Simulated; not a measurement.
# AlN: a point defect seen from the nuclei (Cr on an Al site), part 3 of 4

Aim: the field gradients and hyperfine parameters at and around a point defect: Cr on an Al site in AlN, cell charge 0. The cell is a supercell built from an entry of the Crystallography Open Database (COD; perhaps a calculated or model structure). Planned: a single point, then a relaxation, then a check of xc, then PBE+U.

DFT, PBE, plane-wave PAW, default files, scalar-relativistic, as far as a step names no other. Earlier steps stand in the parts before.

## Step 4: A check on settings: hamiltonian.xc = pbesol

A COD entry behind a cell of this session may itself be a prediction, so a difference from it is no test against experiment.

input.yaml, as its differences from that of step 3:

```diff
@@ -67,3 +67,3 @@
 hamiltonian:
-  xc: pbe
+  xc: pbesol
   pseudopotentials: { kind: paw }
@@ -76,4 +76 @@
     contact_densities: true
-relax:
-  f_tol: 0.03
-  max_steps: 40
```

Command:

```bash
$ dft run input.yaml --threads 1 --pin off --max-ram 3072MiB --backend cpu --events-out ev --progress --plain --runs-dir out
```

Log:

```text
Warning: RAYON_NUM_THREADS=1 ignored (pool sized by the plan → 1); use --threads N
[... 5 set-up lines as earlier in the session ...]
Functional definition: PBEsol
  exchange = pbesol_x
  correlation = pbesol_c
Crystal: 54 atoms, lattice volume = 412.222 Å³
Basis set: ecut = 420 eV, 7991 PW (Γ), exchange–correlation on 120×120×120 points (8 copies of the dense FFT grid, shifted against one another)
Bands: 169, of which v1, the nominal top of the filled ones, is band 114 counted from 1 (113 counted from 0)
[... 2 set-up lines as earlier in the session ...]
Magnetic group: BNS 225.116 (UNI 1618), of the structure as read, at distance tolerance 7.4e-5 Å
k-points: 4 of 27
[... 4 set-up lines as earlier in the session ...]
PAW frozen core: Cr, regenerated for the run's functional, and the local potential with it (the file was generated under x = pbe(κ = 0.804, μ = 0.2195149727645171), c = pbe(β = 0.06672455060314922))
PAW frozen core: Al, regenerated for the run's functional, and the local potential with it (the file was generated under x = pbe(κ = 0.804, μ = 0.2195149727645171), c = pbe(β = 0.06672455060314922))
PAW frozen core: N, regenerated for the run's functional, and the local potential with it (the file was generated under x = pbe(κ = 0.804, μ = 0.2195149727645171), c = pbe(β = 0.06672455060314922))
[... 4 set-up lines as earlier in the session ...]
Starting moments: Σ|m| = 3 μB on 1 of 54 sites
[... 1 set-up line as earlier in the session ...]
Functional: x = pbesol(κ = 0.804, μ = 0.12345679012345678), c = pbesol(β = 0.046)
SCF iter   1: F=—  HF=-27304.011243 eV  |F-HF|=—  |Δ(HF+E_count)|=         —  Δρ=6.84e-2 (↑6.84e-2 ↓6.74e-2)  dr2=8.16e1  dr2_m=2.66e-1  M=3.000 μB ∫|m|=3.144 μB  β_m=0.30  ethr=3.10e-3  ⟨swp⟩=11.2  Hψ=8552  notcnv=0  defer=117
Mixer restart at iter 1: flushing history
preconditioner: auto → Resta (q_TF=auto, 2.470 Å⁻¹)  ε∞=3.9  [insulator: Δε(μ)=1.913 eV  Ē_g=15.942 eV  σ=0.010 eV  W_gap=1.00  n_scr=112 (ndim 8)  ℏωp=27.1 eV  f_vac=0.000  D(μ)=0.00/eV (n_scr^D=0)  ε∞_Penn≈3.9]
spin=Collinear: Resta preconditioning applied to the charge; magnetization (m = ρ↑ − ρ↓) channel mixes plain (no charge-response kernel on spin).
SCF iter   2: F=—  HF=-27284.023103 eV  |F-HF|=—  |Δ(HF+E_count)|=    2.00e1  Δρ=3.64e-2 (↑3.64e-2 ↓3.55e-2)  dr2=2.31e1  dr2_m=1.32e-1  M=3.000 μB ∫|m|=3.162 μB  β_m=0.46  ethr=3.10e-3  ⟨swp⟩=2.4  Hψ=2431  notcnv=0  defer=402
SCF iter   3: F=—  HF=-27275.846241 eV  |F-HF|=—  |Δ(HF+E_count)|=    8.18e0  Δρ=1.28e-2 (↑1.28e-2 ↓1.27e-2)  dr2=1.38e0  dr2_m=1.21e-2  M=3.000 μB ∫|m|=3.190 μB  β_m=0.72  ethr=3.10e-3  ⟨swp⟩=2.5  Hψ=2253  notcnv=0  defer=402
SCF iter   4: F=—  HF=-27275.339386 eV  |F-HF|=—  |Δ(HF+E_count)|=   5.07e-1  Δρ=1.10e-3 (↑1.10e-3 ↓1.10e-3)  dr2=2.06e-2  dr2_m=2.88e-5  M=3.000 μB ∫|m|=3.205 μB  β_m=0.78  ethr=6.08e-4  ⟨swp⟩=3.0  Hψ=1635  notcnv=0  defer=395
SCF iter   5: F=—  HF=-27275.333065 eV  |F-HF|=—  |Δ(HF+E_count)|=   6.32e-3  Δρ=7.06e-4 (↑7.06e-4 ↓3.50e-4)  dr2=1.69e-3  dr2_m=3.66e-4  M=3.000 μB ∫|m|=3.202 μB  β_m=0.77  ethr=9.09e-6  ⟨swp⟩=3.9  Hψ=2372  notcnv=0  defer=395
SCF iter   6: F=—  HF=-27275.332418 eV  |F-HF|=—  |Δ(HF+E_count)|=   6.47e-4  Δρ=1.25e-4 (↑1.25e-4 ↓1.07e-4)  dr2=1.72e-4  dr2_m=2.19e-6  M=3.000 μB ∫|m|=3.203 μB  β_m=0.76  ethr=7.46e-7  ⟨swp⟩=2.2  Hψ=2416  notcnv=0  defer=395
SCF iter   7: F=—  HF=-27275.332376 eV  |F-HF|=—  |Δ(HF+E_count)|=   4.18e-5  Δρ=5.58e-5 (↑5.58e-5 ↓4.31e-5)  dr2=4.08e-5  dr2_m=3.10e-7  M=3.000 μB ∫|m|=3.202 μB  β_m=0.88  ethr=7.59e-8  ⟨swp⟩=2.0  Hψ=2289  notcnv=0  defer=395
SCF iter   8: F=—  HF=-27275.332058 eV  |F-HF|=—  |Δ(HF+E_count)|=   3.19e-4  Δρ=3.25e-5 (↑3.25e-5 ↓3.21e-5)  dr2=2.22e-5  dr2_m=2.50e-8  M=3.000 μB ∫|m|=3.202 μB  β_m=0.93  ethr=1.80e-8  ⟨swp⟩=2.0  Hψ=2260  notcnv=0  defer=395
SCF iter   9: F=—  HF=-27275.332064 eV  |F-HF|=—  |Δ(HF+E_count)|=   6.50e-6  Δρ=1.10e-5 (↑9.92e-6 ↓1.10e-5)  dr2=2.01e-6  dr2_m=5.54e-9  M=3.000 μB ∫|m|=3.202 μB  β_m=0.90  ethr=9.79e-9  ⟨swp⟩=2.0  Hψ=2260  notcnv=0  defer=395
SCF iter  10: F=—  HF=-27275.332064 eV  |F-HF|=—  |Δ(HF+E_count)|=   3.04e-7  Δρ=3.24e-6 (↑3.24e-6 ↓1.83e-6)  dr2=8.87e-8  dr2_m=2.87e-9  M=3.000 μB ∫|m|=3.202 μB  β_m=0.95  ethr=8.86e-10  ⟨swp⟩=2.5  Hψ=2266  notcnv=0  defer=395
SCF iter  11: F=-27275.332064 eV  HF=-27275.332064 eV  |F-HF|=6.65e-8  |Δ(HF+E_count)|=   6.57e-8  Δρ=2.08e-6 (↑2.08e-6 ↓1.70e-6)  dr2=7.07e-8  dr2_m=2.63e-10  M=3.000 μB ∫|m|=3.202 μB  ethr=3.91e-11  ⟨swp⟩=23.2  Hψ=11851  notcnv=0
SCF 1 converged in 11 iterations: F = -27275.332064 eV  dr2 = 7.07e-8
SCF converged after 11 iterations
Magnetization: 3.0000 μB (115.0000 up, 112.0000 down)
Absolute magnetization: 3.2077 μB (∫|ρ↑−ρ↓|, with the PAW one-centre terms)
Spin contamination: 0.0176 ħ² per cell (⟨S²⟩ above its minimum at these occupations)
Per-site moments (μB) at R_I (Å): [(2.167946229686256, 0.8122125001624425), (0.00251398296849559, 0.8122124999187788), (0.0025139829684955907, 0.8122124999187788), (0.00251398296849554, 0.8122124999187788), (0.00026141302492389454, 0.8122124999187784), (0.002513982968495388, 0.8122124999187788), (0.0025139829684955235, 0.8122124999187788), (0.0025139829684954094, 0.8122124999187788), (0.00026141302492387335, 0.8122124999187784), (0.002513982968495802, 0.8122124999187788), (0.00026141302492399397, 0.8122124999187784), (0.0025139829684955248, 0.8122124999187788), (0.00026141302492382044, 0.8122124999187784), (0.00026141302492391086, 0.8122124999187784), (-0.0006318362165086288, 0.8122124996751149), (0.0025139829684955686, 0.8122124999187788), (-0.0006318362165086727, 0.8122124996751149), (-0.0006318362165086583, 0.812212499675115), (0.002513982968495781, 0.8122124999187788), (0.0025139829684955473, 0.8122124999187788), (0.00026141302492399966, 0.8122124999187784), (0.0025139829684954792, 0.8122124999187788), (-0.000631836216508656, 0.8122124996751149), (-0.000631836216508677, 0.812212499675115), (0.00026141302492386343, 0.8122124999187784), (-0.0006318362165086247, 0.812212499675115), (0.0002614130249238722, 0.8122124999187788), (0.0011654801172107058, 0.8122124999187784), (0.001165480117210737, 0.8122124999187784), (0.01848440234222463, 0.8122124996751149), (0.001165480117210689, 0.8122124999187784), (0.002436087269973309, 0.8122124999187788), (0.002436087269973233, 0.8122124999187788), (0.018484402342224638, 0.8122124996751149), (0.0024360872699733084, 0.8122124999187788), (0.018484402342224596, 0.812212499675115), (0.0011654801172107934, 0.8122124999187784), (0.0024360872699733466, 0.8122124999187788), (0.0024360872699733275, 0.8122124999187788), (0.00243608726997331, 0.8122124999187788), (-5.422812439263205e-5, 0.8122125001624425), (0.0024360872699733093, 0.8122124999187788), (0.0024360872699733457, 0.8122124999187788), (0.0024360872699733514, 0.8122124999187788), (0.0011654801172107767, 0.8122124999187784), (0.01848440234222456, 0.8122124996751149), (0.0024360872699733154, 0.8122124999187788), (0.018484402342224662, 0.812212499675115), (0.002436087269973251, 0.8122124999187788), (0.0024360872699733015, 0.8122124999187788), (0.001165480117210727, 0.8122124999187784), (0.01848440234222462, 0.812212499675115), (0.001165480117210697, 0.8122124999187784), (0.0011654801172106674, 0.8122124999187788)]
Free energy (F): -27275.332064 eV
Harris-Foulkes:  -27275.332064 eV  (|F-HF|=6.65e-8)
Internal energy: -27275.332064 eV  (E = F + TS)
E sigma→0 (E₀):  -27275.332064 eV
Fermi energy:    14.474259 eV
--- Per-component energies (eV) ---
[... 15 lines left out ...]
--- Forces (eV/Å), atoms counted from 1 ---
  atom   1  Cr    -0.00000000     0.00000000    -0.00000000
  atom   2  Al    -0.07069050    -0.07069050    -0.00000000
  atom   3  Al     0.07069050     0.07069050     0.00000000
  atom   4  Al    -0.07069050     0.00000000    -0.07069050
  atom   5  Al    -0.00584606     0.00584606     0.00584606
  atom   6  Al    -0.00000000     0.07069050    -0.07069050
[... 48 lines left out ...]
  max |Σ_I F_I| component: 4.46e-16 eV/Å
--- Stress (GPa, compression-positive) ---
       25.917373       0.000000      -0.000000
        0.000000      25.917373       0.000000
        0.000000       0.000000      25.917373
  P = ⅓ Tr σ = 25.9174 GPa (259.174 kbar)
--- PAW observables at the nuclei: V_zz in 10²¹ V/m², potentials from the cell's mean, atoms counted from 1 ---
  atom   1  Cr V_zz =    -0.000000   η = 0.0000   by run symmetry: forbidden   C_q = +0.0000 MHz
            electrostatic potential = -2863.767523 V   contact ρ = 76140.970473 e/Å³   contact ρ_s (e/Å³): all electrons -2.235448, valence +2.794391
  atom   2  Al V_zz =    +0.053232   η = 0.6763   by run symmetry: allowed   C_q = +0.1887 MHz
            electrostatic potential = -1236.065503 V   contact ρ = 10037.547827 e/Å³   contact ρ_s (e/Å³): all electrons +0.139605, valence +0.140994
  atom   3  Al V_zz =    +0.053232   η = 0.6763   by run symmetry: allowed   C_q = +0.1887 MHz
            electrostatic potential = -1236.065503 V   contact ρ = 10037.547827 e/Å³   contact ρ_s (e/Å³): all electrons +0.139605, valence +0.140994
  atom   4  Al V_zz =    +0.053232   η = 0.6763   by run symmetry: allowed   C_q = +0.1887 MHz
            electrostatic potential = -1236.065503 V   contact ρ = 10037.547827 e/Å³   contact ρ_s (e/Å³): all electrons +0.139605, valence +0.140994
  atom   5  Al V_zz =    +0.007747   η = 0.0000   by run symmetry: allowed   C_q = +0.0275 MHz
            electrostatic potential = -1236.066758 V   contact ρ = 10037.527720 e/Å³   contact ρ_s (e/Å³): all electrons +0.008865, valence +0.009042
  atom   6  Al V_zz =    +0.053232   η = 0.6763   by run symmetry: allowed   C_q = +0.1887 MHz
            electrostatic potential = -1236.065503 V   contact ρ = 10037.547827 e/Å³   contact ρ_s (e/Å³): all electrons +0.139605, valence +0.140994
  atom   7  Al V_zz =    +0.053232   η = 0.6763   by run symmetry: allowed   C_q = +0.1887 MHz
            electrostatic potential = -1236.065503 V   contact ρ = 10037.547827 e/Å³   contact ρ_s (e/Å³): all electrons +0.139605, valence +0.140994
  atom   8  Al V_zz =    +0.053232   η = 0.6763   by run symmetry: allowed   C_q = +0.1887 MHz
            electrostatic potential = -1236.065503 V   contact ρ = 10037.547827 e/Å³   contact ρ_s (e/Å³): all electrons +0.139605, valence +0.140994
  atom   9  Al V_zz =    +0.007747   η = 0.0000   by run symmetry: allowed   C_q = +0.0275 MHz
            electrostatic potential = -1236.066758 V   contact ρ = 10037.527720 e/Å³   contact ρ_s (e/Å³): all electrons +0.008865, valence +0.009042
  atom  10  Al V_zz =    +0.053232   η = 0.6763   by run symmetry: allowed   C_q = +0.1887 MHz
            electrostatic potential = -1236.065503 V   contact ρ = 10037.547827 e/Å³   contact ρ_s (e/Å³): all electrons +0.139605, valence +0.140994
  atom  11  Al V_zz =    +0.007747   η = 0.0000   by run symmetry: allowed   C_q = +0.0275 MHz
            electrostatic potential = -1236.066758 V   contact ρ = 10037.527720 e/Å³   contact ρ_s (e/Å³): all electrons +0.008865, valence +0.009042
  atom  12  Al V_zz =    +0.053232   η = 0.6763   by run symmetry: allowed   C_q = +0.1887 MHz
            electrostatic potential = -1236.065503 V   contact ρ = 10037.547827 e/Å³   contact ρ_s (e/Å³): all electrons +0.139605, valence +0.140994
  atom  13  Al V_zz =    +0.007747   η = 0.0000   by run symmetry: allowed   C_q = +0.0275 MHz
            electrostatic potential = -1236.066758 V   contact ρ = 10037.527720 e/Å³   contact ρ_s (e/Å³): all electrons +0.008865, valence +0.009042
  atom  14  Al V_zz =    +0.007747   η = 0.0000   by run symmetry: allowed   C_q = +0.0275 MHz
            electrostatic potential = -1236.066758 V   contact ρ = 10037.527720 e/Å³   contact ρ_s (e/Å³): all electrons +0.008865, valence +0.009042
  atom  15  Al V_zz =    +0.068258   η = 0.0000   by run symmetry: allowed   C_q = +0.2420 MHz
            electrostatic potential = -1236.045788 V   contact ρ = 10037.530801 e/Å³   contact ρ_s (e/Å³): all electrons -0.022370, valence -0.022294
  atom  16  Al V_zz =    +0.053232   η = 0.6763   by run symmetry: allowed   C_q = +0.1887 MHz
            electrostatic potential = -1236.065503 V   contact ρ = 10037.547827 e/Å³   contact ρ_s (e/Å³): all electrons +0.139605, valence +0.140994
  atom  17  Al V_zz =    +0.068258   η = 0.0000   by run symmetry: allowed   C_q = +0.2420 MHz
            electrostatic potential = -1236.045788 V   contact ρ = 10037.530801 e/Å³   contact ρ_s (e/Å³): all electrons -0.022370, valence -0.022294
  atom  18  Al V_zz =    +0.068258   η = 0.0000   by run symmetry: allowed   C_q = +0.2420 MHz
            electrostatic potential = -1236.045788 V   contact ρ = 10037.530801 e/Å³   contact ρ_s (e/Å³): all electrons -0.022370, valence -0.022294
  atom  19  Al V_zz =    +0.053232   η = 0.6763   by run symmetry: allowed   C_q = +0.1887 MHz
            electrostatic potential = -1236.065503 V   contact ρ = 10037.547827 e/Å³   contact ρ_s (e/Å³): all electrons +0.139605, valence +0.140994
  atom  20  Al V_zz =    +0.053232   η = 0.6763   by run symmetry: allowed   C_q = +0.1887 MHz
            electrostatic potential = -1236.065503 V   contact ρ = 10037.547827 e/Å³   contact ρ_s (e/Å³): all electrons +0.139605, valence +0.140994
  atom  21  Al V_zz =    +0.007747   η = 0.0000   by run symmetry: allowed   C_q = +0.0275 MHz
            electrostatic potential = -1236.066758 V   contact ρ = 10037.527720 e/Å³   contact ρ_s (e/Å³): all electrons +0.008865, valence +0.009042
  atom  22  Al V_zz =    +0.053232   η = 0.6763   by run symmetry: allowed   C_q = +0.1887 MHz
            electrostatic potential = -1236.065503 V   contact ρ = 10037.547827 e/Å³   contact ρ_s (e/Å³): all electrons +0.139605, valence +0.140994
  atom  23  Al V_zz =    +0.068258   η = 0.0000   by run symmetry: allowed   C_q = +0.2420 MHz
            electrostatic potential = -1236.045788 V   contact ρ = 10037.530801 e/Å³   contact ρ_s (e/Å³): all electrons -0.022370, valence -0.022294
  atom  24  Al V_zz =    +0.068258   η = 0.0000   by run symmetry: allowed   C_q = +0.2420 MHz
            electrostatic potential = -1236.045788 V   contact ρ = 10037.530801 e/Å³   contact ρ_s (e/Å³): all electrons -0.022370, valence -0.022294
  atom  25  Al V_zz =    +0.007747   η = 0.0000   by run symmetry: allowed   C_q = +0.0275 MHz
            electrostatic potential = -1236.066758 V   contact ρ = 10037.527720 e/Å³   contact ρ_s (e/Å³): all electrons +0.008865, valence +0.009042
  atom  26  Al V_zz =    +0.068258   η = 0.0000   by run symmetry: allowed   C_q = +0.2420 MHz
            electrostatic potential = -1236.045788 V   contact ρ = 10037.530801 e/Å³   contact ρ_s (e/Å³): all electrons -0.022370, valence -0.022294
  atom  27  Al V_zz =    +0.007747   η = 0.0000   by run symmetry: allowed   C_q = +0.0275 MHz
            electrostatic potential = -1236.066758 V   contact ρ = 10037.527720 e/Å³   contact ρ_s (e/Å³): all electrons +0.008865, valence +0.009042
  atom  28  N  V_zz =    -0.019497   η = 0.0000   by run symmetry: allowed   C_q = -0.0096 MHz
            electrostatic potential = -521.680859 V   contact ρ = 1402.037504 e/Å³   contact ρ_s (e/Å³): all electrons +0.010115, valence +0.011325
  atom  29  N  V_zz =    -0.019497   η = 0.0000   by run symmetry: allowed   C_q = -0.0096 MHz
            electrostatic potential = -521.680859 V   contact ρ = 1402.037504 e/Å³   contact ρ_s (e/Å³): all electrons +0.010115, valence +0.011325
  atom  30  N  V_zz =    +0.675124   η = 0.0000   by run symmetry: allowed   C_q = +0.3337 MHz
            electrostatic potential = -521.570059 V   contact ρ = 1402.244184 e/Å³   contact ρ_s (e/Å³): all electrons -0.091642, valence -0.067663
  atom  31  N  V_zz =    -0.019497   η = 0.0000   by run symmetry: allowed   C_q = -0.0096 MHz
            electrostatic potential = -521.680859 V   contact ρ = 1402.037504 e/Å³   contact ρ_s (e/Å³): all electrons +0.010115, valence +0.011325
  atom  32  N  V_zz =    +0.066492   η = 0.0586   by run symmetry: allowed   C_q = +0.0329 MHz
            electrostatic potential = -521.668957 V   contact ρ = 1402.039649 e/Å³   contact ρ_s (e/Å³): all electrons +0.010836, valence +0.013855
  atom  33  N  V_zz =    +0.066492   η = 0.0586   by run symmetry: allowed   C_q = +0.0329 MHz
            electrostatic potential = -521.668957 V   contact ρ = 1402.039649 e/Å³   contact ρ_s (e/Å³): all electrons +0.010836, valence +0.013855
  atom  34  N  V_zz =    +0.675124   η = 0.0000   by run symmetry: allowed   C_q = +0.3337 MHz
            electrostatic potential = -521.570059 V   contact ρ = 1402.244184 e/Å³   contact ρ_s (e/Å³): all electrons -0.091642, valence -0.067663
  atom  35  N  V_zz =    +0.066492   η = 0.0586   by run symmetry: allowed   C_q = +0.0329 MHz
            electrostatic potential = -521.668957 V   contact ρ = 1402.039649 e/Å³   contact ρ_s (e/Å³): all electrons +0.010836, valence +0.013855
  atom  36  N  V_zz =    +0.675124   η = 0.0000   by run symmetry: allowed   C_q = +0.3337 MHz
            electrostatic potential = -521.570059 V   contact ρ = 1402.244184 e/Å³   contact ρ_s (e/Å³): all electrons -0.091642, valence -0.067663
  atom  37  N  V_zz =    -0.019497   η = 0.0000   by run symmetry: allowed   C_q = -0.0096 MHz
            electrostatic potential = -521.680859 V   contact ρ = 1402.037504 e/Å³   contact ρ_s (e/Å³): all electrons +0.010115, valence +0.011325
  atom  38  N  V_zz =    +0.066492   η = 0.0586   by run symmetry: allowed   C_q = +0.0329 MHz
            electrostatic potential = -521.668957 V   contact ρ = 1402.039649 e/Å³   contact ρ_s (e/Å³): all electrons +0.010836, valence +0.013855
  atom  39  N  V_zz =    +0.066492   η = 0.0586   by run symmetry: allowed   C_q = +0.0329 MHz
            electrostatic potential = -521.668957 V   contact ρ = 1402.039649 e/Å³   contact ρ_s (e/Å³): all electrons +0.010836, valence +0.013855
  atom  40  N  V_zz =    +0.066492   η = 0.0586   by run symmetry: allowed   C_q = +0.0329 MHz
            electrostatic potential = -521.668957 V   contact ρ = 1402.039649 e/Å³   contact ρ_s (e/Å³): all electrons +0.010836, valence +0.013855
  atom  41  N  V_zz =    -0.000000   η = 0.0000   by run symmetry: forbidden   C_q = -0.0000 MHz
            electrostatic potential = -521.674493 V   contact ρ = 1402.023438 e/Å³   contact ρ_s (e/Å³): all electrons -0.001777, valence -0.001829
  atom  42  N  V_zz =    +0.066492   η = 0.0586   by run symmetry: allowed   C_q = +0.0329 MHz
            electrostatic potential = -521.668957 V   contact ρ = 1402.039649 e/Å³   contact ρ_s (e/Å³): all electrons +0.010836, valence +0.013855
  atom  43  N  V_zz =    +0.066492   η = 0.0586   by run symmetry: allowed   C_q = +0.0329 MHz
            electrostatic potential = -521.668957 V   contact ρ = 1402.039649 e/Å³   contact ρ_s (e/Å³): all electrons +0.010836, valence +0.013855
  atom  44  N  V_zz =    +0.066492   η = 0.0586   by run symmetry: allowed   C_q = +0.0329 MHz
            electrostatic potential = -521.668957 V   contact ρ = 1402.039649 e/Å³   contact ρ_s (e/Å³): all electrons +0.010836, valence +0.013855
  atom  45  N  V_zz =    -0.019497   η = 0.0000   by run symmetry: allowed   C_q = -0.0096 MHz
            electrostatic potential = -521.680859 V   contact ρ = 1402.037504 e/Å³   contact ρ_s (e/Å³): all electrons +0.010115, valence +0.011325
  atom  46  N  V_zz =    +0.675124   η = 0.0000   by run symmetry: allowed   C_q = +0.3337 MHz
            electrostatic potential = -521.570059 V   contact ρ = 1402.244184 e/Å³   contact ρ_s (e/Å³): all electrons -0.091642, valence -0.067663
  atom  47  N  V_zz =    +0.066492   η = 0.0586   by run symmetry: allowed   C_q = +0.0329 MHz
            electrostatic potential = -521.668957 V   contact ρ = 1402.039649 e/Å³   contact ρ_s (e/Å³): all electrons +0.010836, valence +0.013855
  atom  48  N  V_zz =    +0.675124   η = 0.0000   by run symmetry: allowed   C_q = +0.3337 MHz
            electrostatic potential = -521.570059 V   contact ρ = 1402.244184 e/Å³   contact ρ_s (e/Å³): all electrons -0.091642, valence -0.067663
  atom  49  N  V_zz =    +0.066492   η = 0.0586   by run symmetry: allowed   C_q = +0.0329 MHz
            electrostatic potential = -521.668957 V   contact ρ = 1402.039649 e/Å³   contact ρ_s (e/Å³): all electrons +0.010836, valence +0.013855
  atom  50  N  V_zz =    +0.066492   η = 0.0586   by run symmetry: allowed   C_q = +0.0329 MHz
            electrostatic potential = -521.668957 V   contact ρ = 1402.039649 e/Å³   contact ρ_s (e/Å³): all electrons +0.010836, valence +0.013855
  atom  51  N  V_zz =    -0.019497   η = 0.0000   by run symmetry: allowed   C_q = -0.0096 MHz
            electrostatic potential = -521.680859 V   contact ρ = 1402.037504 e/Å³   contact ρ_s (e/Å³): all electrons +0.010115, valence +0.011325
  atom  52  N  V_zz =    +0.675124   η = 0.0000   by run symmetry: allowed   C_q = +0.3337 MHz
            electrostatic potential = -521.570059 V   contact ρ = 1402.244184 e/Å³   contact ρ_s (e/Å³): all electrons -0.091642, valence -0.067663
  atom  53  N  V_zz =    -0.019497   η = 0.0000   by run symmetry: allowed   C_q = -0.0096 MHz
            electrostatic potential = -521.680859 V   contact ρ = 1402.037504 e/Å³   contact ρ_s (e/Å³): all electrons +0.010115, valence +0.011325
  atom  54  N  V_zz =    -0.019497   η = 0.0000   by run symmetry: allowed   C_q = -0.0096 MHz
            electrostatic potential = -521.680859 V   contact ρ = 1402.037504 e/Å³   contact ρ_s (e/Å³): all electrons +0.010115, valence +0.011325
--- Band table (eV; the first three rows and the last of 8) ---
[... 4 lines left out ...]
--- Löwdin populations: 54 sites ---
  site symbol       q [e]    m [muB]
[... 54 lines left out ...]
  spilling = 0.009929 (of n_electrons = 227.000000)
```

Run time: 4.1 min. Hardware: 1 thread of Arm Neoverse N1, shared host; peak memory 1.3 GiB.

At the end: gap on the mesh 1.85 eV, largest force 0.864 eV/Å, pressure 25.9 GPa, net moment 3.00 μB.

What changed since step 2 (V_zz in 10²¹ V/m²):

```csv
site,atoms,"V_zz, PBE","V_zz, xc pbesol","η, PBE","η, xc pbesol","m, PBE (μB)","m, xc pbesol (μB)"
Cr,1,0.00,0.00,–,–,2.18,2.17
N30,"30, 34, 36, …",0.66,0.68,0.00,0.00,0.02,0.02
Al2,"2, 3, 4, …",0.049,0.053,0.69,0.68,0.00,0.00
N28,"28, 29, 31, …",-0.019,-0.019,0.00,0.00,0.00,0.00
Al15,"15, 17, 18, …",0.061,0.068,0.00,0.00,0.00,0.00
N32,"32, 33, 35, …",0.064,0.066,0.05,0.06,0.00,0.00
Al5,"5, 9, 11, …",0.007,0.008,0.00,0.00,0.00,0.00
N41,41,0.00,0.00,–,–,0.00,0.00
```

The sizes of the gradients above 0.15 moved by 2.4 % at N30 (0.66 to 0.68).

[end of part 3 of 4]
